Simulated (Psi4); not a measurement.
**AsH3 (arsine) at HF/cc-pVTZ**

Aim: the vertical singlet–triplet gap of AsH3 (arsine) at HF/cc-pVTZ, from 2 runs. 

The results are computed with Psi4 1.11.

3 further runs of the same task are left out: 3 set aside as unsound or not needed.

**What was measured.**

NIST CCCBDB quotes, for the gas: dipole moment 0.2 D.

How close the calculation comes is told below.

### 1 Starting point

AsH3 has 4 atoms, charge 0, and is taken as a singlet. SMILES: `[AsH3]`. The shape is that of a PBE0-D4/def2-TZVP optimisation.

Bond lengths: As1–H2 1.522 Å, As1–H3 1.522 Å, As1–H4 1.522 Å. Angles: H2–As1–H3 92.0°, H2–As1–H4 92.0°, H3–As1–H4 92.0°.

### 2 A single-point energy at HF/cc-pVTZ

Input file ash3.inp:

```
memory 1600 MB

molecule {
  As    -0.40780290     0.92143046    -0.65384524
  H      0.66121517     1.19109438     2.00197586
  H     -2.01822750    -1.33320178     0.11546227
  H      1.76481523    -0.77951203    -1.46359288
  units bohr
  symmetry c1
}

set {
  basis         cc-pVTZ
  reference     rhf
  puream        true
  e_convergence 1e-09
  d_convergence 1e-08
  scf_type      pk
}

result = energy("hf")
```

On the command line:

```console
$ psi4 -n 1 ash3.inp ash3.out
```

ash3.out:

```text
[...]
  Running in c1 symmetry.
[...]
  Nuclear repulsion =   35.153177912119610
[...]
  Multiplicity = 1
[...]
  Nalpha       = 18
  Nbeta        = 18
[...]
    Number of basis functions: 85
[...]
   @RHF iter   1: -2235.12870006693265   -2.94741e+00   2.13088e-02 DIIS/ADIIS
[...]
   @RHF iter  10: -2235.97338561417882   -4.09273e-12   3.76174e-09 DIIS
[...]
    Orbital Energies [Eh]
    ---------------------
    Doubly Occupied:
       1A   -432.571805     2A    -56.296153     3A    -50.140825
       4A    -50.140825     5A    -50.140171     6A     -8.018915
       7A     -5.873308     8A     -5.873308     9A     -5.869756
      10A     -2.107643    11A     -2.107643    12A     -2.103238
      13A     -2.103238    14A     -2.100361    15A     -0.830167
      16A     -0.494782    17A     -0.494777    18A     -0.381575
[...]
  @RHF Final Energy: -2235.97338561417882
   => Energetics <=
    Nuclear Repulsion Energy =             35.1531779121196095
    One-Electron Energy =               -3186.9561447587989278
    Two-Electron Energy =                 915.8295812325004590
    Total Energy =                      -2235.9733856141788237
[...]
 Multipole Moments:
 ------------------------------------------------------------------------------------
     Multipole            Electronic (a.u.)      Nuclear  (a.u.)        Total (a.u.)
 ------------------------------------------------------------------------------------
 L = 1.  Multiply by 2.5417464519 to convert [e a0] to [Debye]
 Dipole X            :         -0.8252875            0.8719188            0.0466312
 Dipole Y            :          1.8647803           -1.9702011           -0.1054208
 Dipole Z            :         -1.3231788            1.3979791            0.0748004
 Magnitude           :                                                    0.1374158
[...]
```

Wall time 22 s (1 thread of Intel Xeon Platinum 8259CL at 2.50GHz (Skylake/Cascade Lake), shared host); peak memory 1.1 GiB.

### 3 The triplet at the same level

Input file job.py:

```python
import psi4

psi4.set_memory('1600 MB')
psi4.set_num_threads(1)
psi4.set_output_file('output.dat', False)

m = psi4.geometry("""
0 3
As    -0.215800     0.487600    -0.346000
H      0.349900     0.630300     1.059400
H     -1.068000    -0.705500     0.061100
H      0.933900    -0.412500    -0.774500
symmetry c1
""")

options = {'basis': 'cc-pVTZ', 'reference': 'uhf', 'puream': True, 'e_convergence': 1e-09, 'd_convergence': 1e-08, 'scf_type': 'pk', 'maxiter': 200}
psi4.set_options(options)

e_tot, wfn = psi4.energy('scf', molecule=m, return_wfn=True)
psi4.oeprop(wfn, 'WIBERG_LOWDIN_INDICES', 'QUADRUPOLE', 'MULLIKEN_CHARGES')
print('E =', round(e_tot, 9))
for k, v in sorted(psi4.core.scalar_variables().items()):
    print(f'{k:45s} {v:18.10f}')
```

On the command line:

```console
$ python job.py
```

output.dat:

```text
[...]
  Running in c1 symmetry.
[...]
  Nuclear repulsion =   35.153177936618192
[...]
  Multiplicity = 3
[...]
  Nalpha       = 19
  Nbeta        = 17
[...]
    Number of basis functions: 85
[...]
   @UHF iter   1: -2235.07505070180923   -2.89376e+00   2.01339e-02 ADIIS/DIIS
[...]
   @UHF iter  21: -2235.77266935474881    9.09495e-13   4.78920e-09 DIIS
[...]
   @S^2 Observed:                2.019160357E+00
[...]
    Orbital Energies [Eh]
    ---------------------
    Alpha Occupied:
       1A   -432.621360     2A    -56.343060     3A    -50.190088
       4A    -50.187802     5A    -50.187556     6A     -8.070189
       7A     -5.929768     8A     -5.922204     9A     -5.921065
      10A     -2.160683    11A     -2.159113    12A     -2.157881
      13A     -2.150426    14A     -2.149198    15A     -0.886387
      16A     -0.549125    17A     -0.534730    18A     -0.493369
      19A     -0.164780
    Alpha Virtual:
      20A      0.096841    21A      0.121467    22A      0.271288
      23A      0.274469    24A      0.275544    25A      0.349009
[...]
  @UHF Final Energy: -2235.77266935474881
   => Energetics <=
    Nuclear Repulsion Energy =             35.1531779366181922
    One-Electron Energy =               -3185.2405925426528484
    Two-Electron Energy =                 914.3147452512857853
    Total Energy =                      -2235.7726693547488139
  UHF NO Occupations:
  HONO-2 :   17  A 1.9949258
  HONO-1 :   18  A 1.0000000
[...]
 Multipole Moments:
 ------------------------------------------------------------------------------------
     Multipole            Electronic (a.u.)      Nuclear  (a.u.)        Total (a.u.)
 ------------------------------------------------------------------------------------
 L = 1.  Multiply by 2.5417464519 to convert [e a0] to [Debye]
 Dipole X            :         -0.9262693            0.8719188           -0.0543505
 Dipole Y            :          2.0311976           -1.9702011            0.0609965
 Dipole Z            :         -1.4499561            1.3979791           -0.0519770
 Magnitude           :                                                    0.0968306
 L = 2.  Multiply by 1.3450342976 to convert [e a0^2] to [Debye ang]
 Quadrupole XX       :        -24.6757688            8.4037419          -16.2720269
 Quadrupole XY       :          0.6396056            0.3429881            0.9825936
[...]
  Mulliken Charges: (a.u.)
   Center  Symbol    Alpha    Beta     Spin     Total
       1    AS    17.12165 15.69360  1.42805  0.18475
       2     H     0.69837  0.39480  0.30357 -0.09318
       3     H     0.48164  0.51676 -0.03512  0.00159
       4     H     0.69833  0.39483  0.30349 -0.09316
   Total alpha = 19.00000, Total beta = 17.00000, Total charge =  0.00000
  Wiberg Bond Indices using Orthogonal Lowdin Orbitals:
  Total Bond Index:
  Irrep: 1 Size: 4 x 4
[...]
```

Standard output:

```text
E = -2235.772669355
CURRENT ENERGY                                  -2235.7726693547
CURRENT REFERENCE ENERGY                        -2235.7726693547
DD SOLVATION ENERGY                                 0.0000000000
HF KINETIC ENERGY                                2236.0195588898
HF POTENTIAL ENERGY                             -4471.7922282446
HF TOTAL ENERGY                                 -2235.7726693547
HF VIRIAL RATIO                                     1.9998895853
NUCLEAR REPULSION ENERGY                           35.1531779366
ONE-ELECTRON ENERGY                             -3185.2405925427
PCM POLARIZATION ENERGY                             0.0000000000
PE ENERGY                                           0.0000000000
SCF ITERATION ENERGY                            -2235.7726693547
SCF ITERATIONS                                     21.0000000000
SCF TOTAL ENERGY                                -2235.7726693547
TWO-ELECTRON ENERGY                               914.3147452513
```

Wall time 24 s (1 thread of Intel Xeon Platinum 8259CL at 2.50GHz (Skylake/Cascade Lake), shared host); peak memory 1.1 GiB.

### 4 What came out

Level: HF/cc-pVTZ.

| quantity | value |
| --- | --- |
| singlet: total energy | -2235.97339 Eh |
| singlet: dipole moment | 0.35 D |
| singlet: HOMO energy | -10.38 eV |
| singlet: LUMO energy | 3.57 eV |
| singlet: HOMO–LUMO gap | 13.96 eV |
| triplet: total energy | -2235.77267 Eh |
| triplet: dipole moment | 0.25 D |
| triplet: HOMO energy (highest over α and β) | -4.48 eV |
| triplet: LUMO energy (lowest over α and β) | -1.15 eV |
| triplet: ⟨S²⟩ | 2.019 |
| vertical energy of the triplet above the singlet | 5.462 eV |

In words: At this shape the triplet lies 5.46 eV (527 kJ/mol) above the singlet. At HF/cc-pVTZ: The measured dipole moment is 0.20 D (NIST CCCBDB); the computed value is 0.15 D (75 %) too high. Mulliken charges (triplet) run from -0.09 on H2 to +0.18 on As1; they depend strongly on the basis.
